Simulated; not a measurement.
# AlH3: the cost of one run

Computed with an electronic-structure code (DFT PBE, scalar-relativistic, plane waves, PAW, unless a step's input says otherwise).

## 1. The starting structure

The structure is trigonal, space group R-3c (No. 167). Conventional cell: a = 4.488 Å, b = 4.488 Å, c = 11.844 Å, α = 90.00°, β = 90.00°, γ = 120.00°. Around Al (site symmetry -3) lie 6 H at 1.72 Å. H (site symmetry 2) has 2 Al at 1.72 Å as nearest neighbours.

Coordinates:

```cif
data_structure
_symmetry_space_group_name_H-M 'P 1'
_symmetry_Int_Tables_number 1
_cell_length_a 4.7225
_cell_length_b 4.7225
_cell_length_c 4.7225
_cell_angle_alpha 56.740
_cell_angle_beta 56.740
_cell_angle_gamma 56.740
_cell_volume 68.87
loop_
_atom_site_label
_atom_site_type_symbol
_atom_site_fract_x
_atom_site_fract_y
_atom_site_fract_z
_atom_site_occupancy
Al1 Al 0.00000 0.00000 0.00000 1
Al2 Al 0.50000 0.50000 0.50000 1
H1 H 0.87572 0.62428 0.25000 1
H2 H 0.25000 0.87572 0.62428 1
H3 H 0.62428 0.25000 0.87572 1
H4 H 0.12428 0.37572 0.75000 1
H5 H 0.75000 0.12428 0.37572 1
H6 H 0.37572 0.75000 0.12428 1
```

At a tolerance of 0.02 Å it has space group R-3c (No. 167); it has 8.61 Å³/atom, an uncorrected energy of -0.00 eV/atom over the elements.

## 2. Bands, states and charges

File input.yaml:

```yaml
crystal:
  lattice:
    - [2.2439220657, 1.2955290104, 3.9481622614]
    - [-2.2439220657, 1.2955290104, 3.9481622614]
    - [0.0, -2.5910580157, 3.9481622631]
  atoms:
    - { symbol: Al, position: [0.0, 0.0, 0.0] }
    - { symbol: Al, position: [0.5, 0.5, 0.5] }
    - { symbol: H, position: [0.8757177281, 0.6242822719, 0.25] }
    - { symbol: H, position: [0.25, 0.8757177281, 0.6242822719] }
    - { symbol: H, position: [0.6242822719, 0.25, 0.8757177281] }
    - { symbol: H, position: [0.1242822719, 0.3757177281, 0.75] }
    - { symbol: H, position: [0.75, 0.1242822719, 0.3757177281] }
    - { symbol: H, position: [0.3757177281, 0.75, 0.1242822719] }
basis:
  ecutwfc: 420
kpoints:
  mp_grid: { grid: [6, 6, 6] }
  band_path:
    path:
      - [[0.0, 0.0, 0.0], [0.5, 0.5, 0.5], [0.76155175, 0.23844825, 0.5]]
      - [[0.5, -0.23844825, 0.23844825], [0.5, 0.0, 0.0], [0.0, 0.0, 0.0], [0.36922413, -0.36922413, 0.0]]
      - [[0.63077587, 0.0, 0.36922413], [0.5, 0.0, 0.5], [0.0, 0.0, 0.0]]
    npoints: 14
hamiltonian:
  xc: pbe
scf:
  occupations: { method: gaussian, width: 0.02 }
  n_extra_bands: 20
output:
  forces: true
  stress: true
  eigenvalues: true
  populations: true
  dos: { projected: true, de: 0.02, nscf_kmesh: { grid: [9, 9, 9] } }
  bader: true
  write_density: true
  write_potential: true
  elf: true
  volumetric_format: npy
```

Run with:

```sh
> dft run input.yaml --threads 1 --pin off --max-ram 2560MiB --backend cpu --events-out ev --progress --plain --runs-dir out
```

Q: Estimate wall time and peak memory on 1 thread of Arm Neoverse V2, shared host.

About 62 s, with a peak of 0.34 GiB.
